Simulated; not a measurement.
# WSe2: P on a Se site, part 2 of 3

Aim: put P on a Se site into a supercell of WSe2 (P-6m2 host), relax it, and see where its spin, its levels and any extra charge sit.

DFT PBE, scalar-relativistic, plane waves, PAW.

### 3 Relaxing the defect cell

Atoms within 3.2 Å of the site are nudged at random by about 0.03 Å, and the nearest get small starting moments, so that symmetry and spin can break.

input.yaml: that of step 2 with these lines changed.

```diff
@@ -8,4 +8,4 @@
     - { symbol: W, position: [0.5, 0.25, 0.0] }
-    - { symbol: W, position: [0.75, 0.0, 0.0] }
-    - { symbol: W, position: [0.0, 0.0, 0.0] }
+    - { symbol: W, position: [0.7493916648, 0.0031269667, -0.0004628764], spin: 0.5 }
+    - { symbol: W, position: [-0.0019170577, -0.0003785619, -0.0006310958], spin: 0.5 }
     - { symbol: W, position: [0.0, 0.25, 0.0] }
@@ -18,3 +18,3 @@
     - { symbol: W, position: [0.5, 0.75, 0.0] }
-    - { symbol: W, position: [0.75, 0.25, 0.0] }
+    - { symbol: W, position: [0.7499081638, 0.2497743534, -0.001182266], spin: 0.5 }
     - { symbol: W, position: [0.75, 0.5, 0.0] }
@@ -22,3 +22,3 @@
     - { symbol: W, position: [0.25, 0.75, 0.0] }
-    - { symbol: Se, position: [0.833333, 0.10828, 0.900214] }
+    - { symbol: P, position: [0.8293345958, 0.1090172299, 0.8999169433], spin: 0.5 }
     - { symbol: Se, position: [0.333333, 0.10828, 0.900214] }
@@ -54,2 +54,4 @@
     - { symbol: Se, position: [0.583333, 0.808387, 0.099786] }
+magnetization:
+  spin_polarized: true
 basis:
@@ -67,5 +69,10 @@
   stress: false
-  eigenvalues: true
+  eigenvalues: false
   bader: false
-  write_density: true
+  write_density: false
   volumetric_format: npy
+  populations: true
+relax:
+  adjacent_minimum: "off"
+  max_steps: 30
+  f_tol: 0.05
```

Run with:

```sh
$ dft run input.yaml --threads 8 --pin off --max-ram 16384MiB --backend cpu --events-out ev --progress --plain --runs-dir out
```

The log of the run:

```text
settings of this run that can trade accuracy for cost: output.eigenvalues: false. Do not mix this run's numbers with those of runs without the same settings; the input reference describes each key
Warning: RAYON_NUM_THREADS=8 ignored (pool sized by the plan → 8); use --threads N
Engine: dft, aarch64-unknown-linux-gnu
Pseudopotentials: kind: paw
Pseudopotential: W, paw, valence charge 14, recommended cutoff 420 eV (normal), W.paw
Pseudopotential: P, paw, valence charge 5, recommended cutoff 420 eV (normal), P.paw
Pseudopotential: Se, paw, valence charge 16, recommended cutoff 420 eV (normal), Se.paw
Functional definition: PBE
  parameter kappa = 0.804
  parameter beta = 0.06672455060314922
  exchange = pbe_x(kappa = kappa, mu = beta*pi^2/3)
  correlation = pbe_c(beta = beta)
Crystal: 48 atoms, lattice volume = 2541.052 Å³
Basis set: ecut = 420 eV, 49711 PW (Γ), exchange–correlation on 180×180×240 points (8 copies of the dense FFT grid, shifted against one another)
Bands: 437, of which v1, the nominal top of the filled ones, is band 363 counted from 1 (362 counted from 0)
Symmetry: 1 space group operations
Space group: P1 (ITA 1), of the structure as read, at distance tolerance 1.4e-4 Å
Magnetic group: BNS 1.1 (UNI 1), of the structure as read, at distance tolerance 1.4e-4 Å
k-points: 1
Non-local potential: W, projectors of the file, l = 0: 3, l = 1: 2, l = 2: 2, l = 3: 1
Non-local potential: P, projectors of the file, l = 0: 2, l = 1: 2, l = 2: 2
Non-local potential: Se, projectors of the file, l = 0: 2, l = 1: 2, l = 2: 3, l = 3: 1
PAW form: soft (Blöchl's): semilocal exchange-correlation on the pseudo side does not see the compensation charge
PAW one-centre angular grid: W, 590 points (default); XC on 64 Gauss nodes
PAW one-centre angular grid: P, 110 points (default); XC on 64 Gauss nodes
PAW one-centre angular grid: Se, 590 points (default); XC on 64 Gauss nodes
Initial density: superposition of atomic densities (neutral atoms: chi_scale 0, normalization atom)
Starting moments: Σ|m| = 2 μB on 4 of 48 sites
Initial wavefunctions: pseudopotential atomic-orbital guess
Functional: x = pbe(κ = 0.804, μ = 0.2195149727645171), c = pbe(β = 0.06672455060314922)
iter 1 solved again at ethr=2.28e-3 eV; its pass at ethr=3.10e-3 eV (dr2=1.65e1 eV) is discarded
SCF iter   1: F=—  HF=-336483.697393 eV  |F-HF|=—  |Δ(HF+E_count)|=         —  Δρ=1.07e-2 (↑1.07e-2 ↓1.05e-2)  dr2=1.66e1  dr2_m=5.88e-2  M=0.991 μB ∫|m|=1.479 μB  β_m=0.30  ethr=2.28e-3  ⟨swp⟩=1.5  Hψ=4552  notcnv=0
Mixer restart at iter 1: flushing history
preconditioner: auto → Resta (q_TF=auto, 2.214 Å⁻¹)  ε∞=3.0  [insulator: Δε(μ)=0.184 eV  Ē_g=8.774 eV  σ=0.050 eV  W_gap=0.99  n_scr=456 (ndim 8)  ℏωp=12.5 eV  f_vac=0.593  D(μ)=0.75/eV (n_scr^D=0)  ε∞_Penn≈3.0  vacuum switching on, ρ_ref=5.6e-3 e/Å³]
spin=Collinear: Resta preconditioning applied to the charge; magnetization (m = ρ↑ − ρ↓) channel mixes plain (no charge-response kernel on spin).
SCF iter   2: F=—  HF=-336481.351464 eV  |F-HF|=—  |Δ(HF+E_count)|=    2.35e0  Δρ=7.49e-3 (↑7.49e-3 ↓7.40e-3)  dr2=7.18e0  dr2_m=3.51e-2  M=0.976 μB ∫|m|=1.416 μB  β_m=0.59  ethr=2.28e-3  ⟨swp⟩=2.0  Hψ=1095  notcnv=0
SCF iter   3: F=—  HF=-336480.299356 eV  |F-HF|=—  |Δ(HF+E_count)|=    1.05e0  Δρ=1.46e-3 (↑1.45e-3 ↓1.46e-3)  dr2=2.63e-1  dr2_m=3.98e-3  M=0.926 μB ∫|m|=1.222 μB  β_m=0.66  ethr=9.90e-4  ⟨swp⟩=5.0  Hψ=1399  notcnv=0
SCF iter   4: F=—  HF=-336480.341903 eV  |F-HF|=—  |Δ(HF+E_count)|=         —  Δρ=1.18e-3 (↑1.03e-3 ↓1.18e-3)  dr2=4.54e-1  dr2_m=3.80e-3  M=0.819 μB ∫|m|=1.010 μB  β_m=0.66  ethr=3.63e-5  ⟨swp⟩=3.0  Hψ=2022  notcnv=0  defer=124
SCF iter   5: F=—  HF=-336480.418404 eV  |F-HF|=—  |Δ(HF+E_count)|=   7.65e-2  Δρ=1.64e-3 (↑1.55e-3 ↓1.64e-3)  dr2=1.20e0  dr2_m=7.65e-4  M=0.827 μB ∫|m|=0.995 μB  β_m=0.43  ethr=3.63e-5  ⟨swp⟩=3.0  Hψ=1626  notcnv=0  defer=124  recentre
SCF iter   6: F=—  HF=-336480.306691 eV  |F-HF|=—  |Δ(HF+E_count)|=   1.12e-1  Δρ=4.17e-4 (↑3.90e-4 ↓4.17e-4)  dr2=4.59e-2  dr2_m=1.03e-3  M=0.824 μB ∫|m|=0.996 μB  β_m=0.52  ethr=3.63e-5  ⟨swp⟩=2.0  Hψ=1207  notcnv=0  defer=121
SCF iter   7: F=—  HF=-336480.305472 eV  |F-HF|=—  |Δ(HF+E_count)|=   1.22e-3  Δρ=1.83e-4 (↑1.72e-4 ↓1.83e-4)  dr2=5.69e-3  dr2_m=3.05e-4  M=0.817 μB ∫|m|=0.977 μB  β_m=0.52  ethr=6.34e-6  ⟨swp⟩=1.0  Hψ=874  notcnv=0  defer=121
SCF iter   8: F=—  HF=-336480.305796 eV  |F-HF|=—  |Δ(HF+E_count)|=   3.25e-4  Δρ=8.44e-5 (↑6.74e-5 ↓8.44e-5)  dr2=1.72e-3  dr2_m=4.76e-5  M=0.806 μB ∫|m|=0.958 μB  β_m=0.43  ethr=7.85e-7  ⟨swp⟩=2.0  Hψ=1099  notcnv=0  defer=120
SCF iter   9: F=—  HF=-336480.305717 eV  |F-HF|=—  |Δ(HF+E_count)|=   7.96e-5  Δρ=2.77e-5 (↑2.53e-5 ↓2.77e-5)  dr2=1.06e-4  dr2_m=7.32e-6  M=0.804 μB ∫|m|=0.953 μB  β_m=0.44  ethr=2.38e-7  ⟨swp⟩=2.0  Hψ=1022  notcnv=0  defer=120
SCF iter  10: F=—  HF=-336480.305737 eV  |F-HF|=—  |Δ(HF+E_count)|=   2.02e-5  Δρ=1.84e-5 (↑1.56e-5 ↓1.84e-5)  dr2=2.92e-5  dr2_m=3.44e-6  M=0.801 μB ∫|m|=0.948 μB  β_m=0.50  ethr=1.46e-8  ⟨swp⟩=2.0  Hψ=1162  notcnv=0  defer=120
SCF iter  11: F=—  HF=-336480.305756 eV  |F-HF|=—  |Δ(HF+E_count)|=   1.98e-5  Δρ=1.41e-5 (↑9.91e-6 ↓1.41e-5)  dr2=3.13e-5  dr2_m=1.56e-6  M=0.798 μB ∫|m|=0.945 μB  β_m=0.49  ethr=4.03e-9  ⟨swp⟩=2.0  Hψ=2089  notcnv=0
SCF iter  12: F=—  HF=-336480.305759 eV  |F-HF|=—  |Δ(HF+E_count)|=   2.77e-6  Δρ=7.69e-6 (↑6.15e-6 ↓7.69e-6)  dr2=9.19e-6  dr2_m=5.51e-7  M=0.796 μB ∫|m|=0.942 μB  β_m=0.43  ethr=4.03e-9  ⟨swp⟩=3.0  Hψ=1828  notcnv=0
SCF iter  13: F=-336480.305760 eV  HF=-336480.305760 eV  |F-HF|=2.60e-7  |Δ(HF+E_count)|=   4.75e-7  Δρ=3.64e-6 (↑3.64e-6 ↓3.27e-6)  dr2=5.90e-7  dr2_m=2.23e-7  M=0.794 μB ∫|m|=0.940 μB  ethr=1.27e-9  ⟨swp⟩=3.0  Hψ=1697  notcnv=0
SCF 1 converged in 13 iterations: F = -336480.305760 eV  dr2 = 5.90e-7
relax step   1: F+E_penalty+E_count = -336480.30575998 eV  Δ(F+E_penalty+E_count) = +0.000e0 eV  max|allowed force component| = 1.655e0 eV/Å  Δτ_max = 0.0000 Å  (13 SCF iters, dr2 threshold 6.25e-5 eV, accepted)
[... 16 lines left out ...]
relax step   2: F+E_penalty+E_count = -336480.49477421 eV  Δ(F+E_penalty+E_count) = -1.890e-1 eV  max|allowed force component| = 2.590e-1 eV/Å  Δτ_max = 0.1972 Å  (9 SCF iters, dr2 threshold 1.00e-4 eV, accepted)
[... 13 lines left out ...]
relax step   3: F+E_penalty+E_count = -336480.50963634 eV  Δ(F+E_penalty+E_count) = -1.486e-2 eV  max|allowed force component| = 3.846e-1 eV/Å  Δτ_max = 0.1152 Å  (10 SCF iters, dr2 threshold 4.19e-6 eV, accepted)
[... 12 lines left out ...]
relax step   4: F+E_penalty+E_count = -336480.54632494 eV  Δ(F+E_penalty+E_count) = -3.669e-2 eV  max|allowed force component| = 5.280e-2 eV/Å  Δτ_max = 0.0820 Å  (9 SCF iters, dr2 threshold 9.25e-6 eV, accepted)
[... 11 lines left out ...]
relax step   5: F+E_penalty+E_count = -336480.54811444 eV  Δ(F+E_penalty+E_count) = -1.790e-3 eV  max|allowed force component| = 1.837e-2 eV/Å  Δτ_max = 0.0062 Å  (8 SCF iters, accepted)
SCF converged after 8 iterations
Magnetization: 0.9991 μB (362.9995 up, 362.0005 down)
Absolute magnetization: 1.1542 μB (∫|ρ↑−ρ↓|, with the PAW one-centre terms)
Spin contamination: 0.0032 ħ² per cell (⟨S²⟩ above its minimum at these occupations)
Per-site moments (μB) at R_I (Å): [(0.021783407677273374, 1.0486554156578043), (0.01272875863596288, 1.0487670852252033), (0.05370008393692933, 0.9891694795203188), (0.05368224172029875, 0.9891574836287991), (0.012710059137244614, 1.0487760642099773), (0.005963385848884706, 1.0487608748758657), (0.012710375050647664, 1.0487829943731006), (0.02180825322121607, 1.048656323097765), (0.005958838538200061, 1.0487694768470652), (0.005956370287430466, 1.0487704664974093), (0.021789767450724213, 1.048662024294465), (-0.0030588491249554928, 1.0494548631499383), (0.053695217365106664, 0.9891704093122416), (0.021792442899225977, 1.0486578361817975), (0.021786814978476645, 1.048659886434135), (0.02180636614244156, 1.0486467931439678), (0.16758393523123966, 0.9891574836287991), (0.003462713182123965, 1.0492239306065645), (-0.0001216370815141312, 1.0492502664923213), (0.003462649665047729, 1.0492212626485955), (0.00591017881060504, 1.048768546448485), (0.005910413942911947, 1.0487670852252033), (0.005907943425867613, 1.0487760642099773), (0.0034623402569942925, 1.049211735543615), (0.0059068334524965205, 1.0487850715860467), (0.005908781615670546, 1.0487863811982852), (-0.00012116779682164851, 1.049259655923139), (-0.00012130853887706032, 1.0492555883396466), (0.005912139043420184, 1.0487829943731006), (-0.0014723198507905063, 1.050472604030572), (-0.0014706737961322149, 1.0504519000103978), (-0.0014704540926337606, 1.0504583181433573), (-0.00020495103453460042, 1.0564116717974175), (0.0047284318211313955, 1.0486554156578043), (-0.0004349926188252796, 1.0488477613107878), (0.004727685217335014, 1.0486467931439678), (-0.0004290436100655607, 1.0491026169571358), (-0.00042948376144165244, 1.0491090182520795), (-0.00043133476866649104, 1.0491036432288823), (0.004727053600488211, 1.0486578361817975), (-0.00043082085262362887, 1.0491036818908617), (-0.0004307305911371022, 1.049102385862738), (-0.00043541212164962623, 1.0488499214357105), (-0.0004353947923102553, 1.0488464404144402), (-0.00043067294134785215, 1.049096324905605), (-0.0002854064589711996, 1.0494607888393648), (-0.0002852404480157447, 1.0494548631499383), (-0.000285067970350419, 1.0494583683137495)]
Free energy (F): -336480.548114 eV
Harris-Foulkes:  -336480.548115 eV  (|F-HF|=7.31e-8)
Internal energy: -336480.548000 eV  (E = F + TS)
E sigma→0 (E₀):  -336480.548057 eV
Entropy (-TS):   -0.000114 eV (-0.002 meV/atom)
Fermi energy:    1.578204 eV
--- Per-component energies (eV) ---
  E_band       = -21048.368700
  E_kinetic    = 10957.417331
  E_local      = -498322.900193  (includes V_loc(G=0)·N_el)
  E_nonlocal   = -18407.950294
  E_hartree    = 243446.456394
  E_xc         = -7568.224702
  E_vxc        = -6932.410933  (∫ρ·V_xc dr)
  E_paw        = -196827.547116  (= ΣΔE_a)
  E_vpaw       = 4764.527482  (= ΣTr[D̂ρ^β])
  E_aug_tail   = -0.019322  (compensation charges beyond the density's cutoff)
  E_ewald      = 130242.219902
  E_smearing   = -0.000114  (= −TS)
  E_closure    = 0.000000  (closes the sum)
  Σ components = -336480.548114   (vs F -336480.548114, Δ=0.00e0)
--- Forces (eV/Å), atoms counted from 1 ---
  atom   1  W      0.00074680    -0.00097131    -0.00075767
  atom   2  W      0.00346541    -0.00190311    -0.00048690
  atom   3  W     -0.00048673    -0.00069423     0.00447999
  atom   4  W     -0.00149446     0.00027754     0.00348762
  atom   5  W      0.00048855     0.00478629     0.00016629
  atom   6  W     -0.00362770     0.00173204    -0.00322023
  atom   7  W     -0.00381594    -0.00258934     0.00032596
  atom   8  W      0.00022931     0.00065053    -0.00035059
  atom   9  W      0.00319796     0.00236146    -0.00311622
  atom  10  W     -0.00017127    -0.00390197    -0.00312795
  atom  11  W      0.00106758    -0.00070403    -0.00101522
  atom  12  W      0.00073817    -0.00015421     0.00244292
  atom  13  W      0.00029922     0.00072916     0.00381372
  atom  14  W      0.00015866     0.00124560    -0.00096992
  atom  15  W     -0.00116918    -0.00047882    -0.00074333
  atom  16  W     -0.00046904     0.00022080    -0.00050975
  atom  17  P      0.00019990     0.00011576     0.00564394
  atom  18  Se     0.00039228     0.00025062     0.00237658
  atom  19  Se    -0.00000282    -0.00002828    -0.00016992
  atom  20  Se    -0.00022083    -0.00050705     0.00265017
  atom  21  Se     0.00162551    -0.00005952     0.00048324
  atom  22  Se     0.00114641    -0.00145910     0.00080300
  atom  23  Se    -0.00138802     0.00139979     0.00097023
  atom  24  Se    -0.00034606     0.00018420     0.00288595
  atom  25  Se    -0.00202697     0.00033891     0.00048698
  atom  26  Se     0.00143652     0.00168287     0.00029145
  atom  27  Se    -0.00013466    -0.00005384    -0.00030001
  atom  28  Se    -0.00001765     0.00011643    -0.00019991
  atom  29  Se    -0.00052798    -0.00203815     0.00050440
  atom  30  Se    -0.00076130     0.00021423     0.00157647
  atom  31  Se     0.00024241     0.00031155     0.00186122
  atom  32  Se     0.00007007    -0.00033646     0.00165820
  atom  33  Se    -0.00058737     0.00031386    -0.01837162
  atom  34  Se    -0.00011484    -0.00030524    -0.00134858
  atom  35  Se    -0.00144393     0.00082906     0.00464487
  atom  36  Se    -0.00012739     0.00012489    -0.00139844
  atom  37  Se     0.00240960    -0.00052058    -0.00121975
  atom  38  Se     0.00179134    -0.00197459    -0.00098869
  atom  39  Se    -0.00100743     0.00144950    -0.00062766
  atom  40  Se     0.00041748    -0.00020460    -0.00156302
  atom  41  Se    -0.00169164     0.00005780    -0.00076166
  atom  42  Se     0.00097233     0.00182925    -0.00107421
  atom  43  Se    -0.00000866    -0.00183985     0.00445720
  atom  44  Se     0.00151675     0.00090394     0.00438500
  atom  45  Se    -0.00068514    -0.00159090    -0.00099187
  atom  46  Se    -0.00095925     0.00044650    -0.00262600
  atom  47  Se     0.00056526     0.00049408    -0.00219578
  atom  48  Se     0.00010736    -0.00075668    -0.00220142
  max |Σ_I F_I| component: 5.91e-5 eV/Å
--- Relaxed structure (5 steps of the walk, 5 accepted, 0 SCFs on fresh bases) ---
  F+E_penalty+E_count = -336480.54811444 eV   max|allowed force component| = 1.837e-2 eV/Å
  atoms:
    - { symbol: W, position: [0.4999802749196155, 0.00047545676781486824, -0.00043692961863600735] }
    - { symbol: W, position: [0.49909486431040645, 0.2505635971607831, -0.0005009620415893128] }
    - { symbol: W, position: [0.7503207048818035, 0.00043575162252815913, 0.0003240974092367137] }
    - { symbol: W, position: [-0.0010650178623814563, 0.00043928875095057557, 0.0003207973328893932] }
    - { symbol: W, position: [0.00024525283072449056, 0.2505556665036973, -0.0004986212715809247] }
    - { symbol: W, position: [4.6664290323517044e-5, 0.5001264631356885, -0.0006505680581922146] }
    - { symbol: W, position: [0.0002431825815963351, 0.7494190776675311, -0.0004983151965715256] }
    - { symbol: W, position: [0.2494396362612249, 0.0004737357862476195, -0.0004350221448540484] }
    - { symbol: W, position: [0.24976702179683014, 0.250402622424872, -0.0006510216603678317] }
    - { symbol: W, position: [0.2497679774725031, 0.5001259971230312, -0.0006504400907979995] }
    - { symbol: W, position: [0.4999805530047631, 0.499735543466128, -0.00043712665826087455] }
    - { symbol: W, position: [0.49986680833786545, 0.750181284952258, -0.0005220084269172981] }
    - { symbol: W, position: [0.7503225714695775, 0.24905201467015625, 0.000321557840579254] }
    - { symbol: W, position: [0.750170516388036, 0.49973669073035676, -0.00043488851060682074] }
    - { symbol: W, position: [0.7501693652459931, 0.750281952975377, -0.0004347442108985345] }
    - { symbol: W, position: [0.24943771560435551, 0.7502747653317876, -0.0004354723274221787] }
    - { symbol: P, position: [0.8331923884563214, 0.10516474732022188, 0.9128898549328532] }
    - { symbol: Se, position: [0.33320007492447884, 0.1086198191610176, 0.8990465510227339] }
    - { symbol: Se, position: [0.3329243612714743, 0.35886145562909216, 0.8986486137721428] }
    - { symbol: Se, position: [0.3331988151761084, 0.6086288759821976, 0.8990475909649679] }
    - { symbol: Se, position: [0.5837774039121546, 0.10890417159567517, 0.8992038493660508] }
    - { symbol: Se, position: [0.5837795078053266, 0.3576866058296137, 0.8992049114733692] }
    - { symbol: Se, position: [0.8335078312363192, 0.35769218402166125, 0.8992077721758783] }
    - { symbol: Se, position: [0.8331869634324467, 0.6086300938441882, 0.8990507386295871] }
    - { symbol: Se, position: [0.8335053797011687, 0.8591709300001056, 0.8992064151099517] }
    - { symbol: Se, position: [0.08230412001726634, 0.10889439668135101, 0.8992040624825959] }
    - { symbol: Se, position: [0.0833248203924366, 0.3588600399953845, 0.8986491984961544] }
    - { symbol: Se, position: [0.08332583603240107, 0.6084623599001964, 0.898649498518222] }
    - { symbol: Se, position: [0.08230298707198891, 0.8591695060270229, 0.8992056163841409] }
    - { symbol: Se, position: [0.3329357336070645, 0.8587791604615671, 0.8989565750939852] }
    - { symbol: Se, position: [0.5833251629699736, 0.6083885634394732, 0.8989551125881556] }
    - { symbol: Se, position: [0.5833253461865033, 0.8587785028220402, 0.8989549315645429] }
    - { symbol: Se, position: [0.8331882570729074, 0.05762352156955502, 0.10307488619294236] }
    - { symbol: Se, position: [0.33309655899889934, 0.05866464430410297, 0.09971927839748157] }
    - { symbol: Se, position: [0.33277441483583714, 0.30856242634569, 0.1001429063112331] }
    - { symbol: Se, position: [0.33309517716440606, 0.558352915038471, 0.09971922987449718] }
    - { symbol: Se, position: [0.5821629709319533, 0.05919149871330611, 0.10042309729967587] }
    - { symbol: Se, position: [0.5821662411798335, 0.308405014129193, 0.10042287838796718] }
    - { symbol: Se, position: [0.8341043980793232, 0.3084088126735976, 0.10042619163269864] }
    - { symbol: Se, position: [0.8334020164830235, 0.5583549069260039, 0.09971844551901886] }
    - { symbol: Se, position: [0.834103746078592, 0.8072446931714733, 0.10042652043691656] }
    - { symbol: Se, position: [0.08332453037281905, 0.05918518682610752, 0.10042389159066216] }
    - { symbol: Se, position: [0.08340366197167662, 0.3085621613272875, 0.10014210238408625] }
    - { symbol: Se, position: [0.0834039638755989, 0.5579349603712794, 0.10014252041982527] }
    - { symbol: Se, position: [0.08332464384346039, 0.8072471795700351, 0.10042369728735136] }
    - { symbol: Se, position: [0.3331152442879787, 0.80844827781204, 0.09991738559226097] }
    - { symbol: Se, position: [0.5832346352500594, 0.5583255117599987, 0.09992128095442224] }
    - { symbol: Se, position: [0.5832350825469605, 0.8084489557818421, 0.0999207678776155] }
--- Löwdin populations: 48 sites ---
  site symbol       q [e]    m [muB]
     0      W     13.6016     0.0330
     1      W     13.5982     0.0181
     2      W     13.6144     0.0811
     3      W     13.6144     0.0811
     4      W     13.5982     0.0180
     5      W     13.6047     0.0085
     6      W     13.5982     0.0180
     7      W     13.6016     0.0331
     8      W     13.6047     0.0085
     9      W     13.6047     0.0085
    10      W     13.6016     0.0331
    11      W     13.6030    -0.0033
    12      W     13.6144     0.0811
    13      W     13.6016     0.0331
    14      W     13.6017     0.0330
    15      W     13.6016     0.0331
    16      P      5.1094     0.3528
    17     Se     16.0925     0.0093
    18     Se     16.0933     0.0005
    19     Se     16.0924     0.0093
    20     Se     16.0876     0.0102
    21     Se     16.0876     0.0102
    22     Se     16.0876     0.0102
    23     Se     16.0924     0.0093
    24     Se     16.0876     0.0102
    25     Se     16.0876     0.0102
    26     Se     16.0933     0.0005
    27     Se     16.0933     0.0005
    28     Se     16.0876     0.0102
    29     Se     16.0965    -0.0024
    30     Se     16.0964    -0.0024
    31     Se     16.0964    -0.0024
    32     Se     16.1000    -0.0024
    33     Se     16.0879     0.0117
    34     Se     16.0924    -0.0007
    35     Se     16.0879     0.0117
    36     Se     16.1017    -0.0007
    37     Se     16.1017    -0.0007
    38     Se     16.1018    -0.0007
    39     Se     16.0879     0.0117
    40     Se     16.1018    -0.0007
    41     Se     16.1017    -0.0007
    42     Se     16.0924    -0.0007
    43     Se     16.0924    -0.0007
    44     Se     16.1018    -0.0007
    45     Se     16.0949    -0.0006
    46     Se     16.0949    -0.0006
    47     Se     16.0949    -0.0006
  spilling = 0.004576 (of n_electrons = 725.000000)
settings of this run that can trade accuracy for cost: output.eigenvalues: false. Do not mix this run's numbers with those of runs without the same settings; the input reference describes each key
```

It took 2.3 min on 8 threads of Arm Neoverse V2, shared host; peak memory 5.7 GiB.

```csv
step,energy from step 1 (eV),largest force component (eV/Å)
1,0.000,1.655
2,-0.189,0.259
3,-0.204,0.385
4,-0.241,0.053
5,-0.242,0.018
```

(Continued in part 3 of 3.)
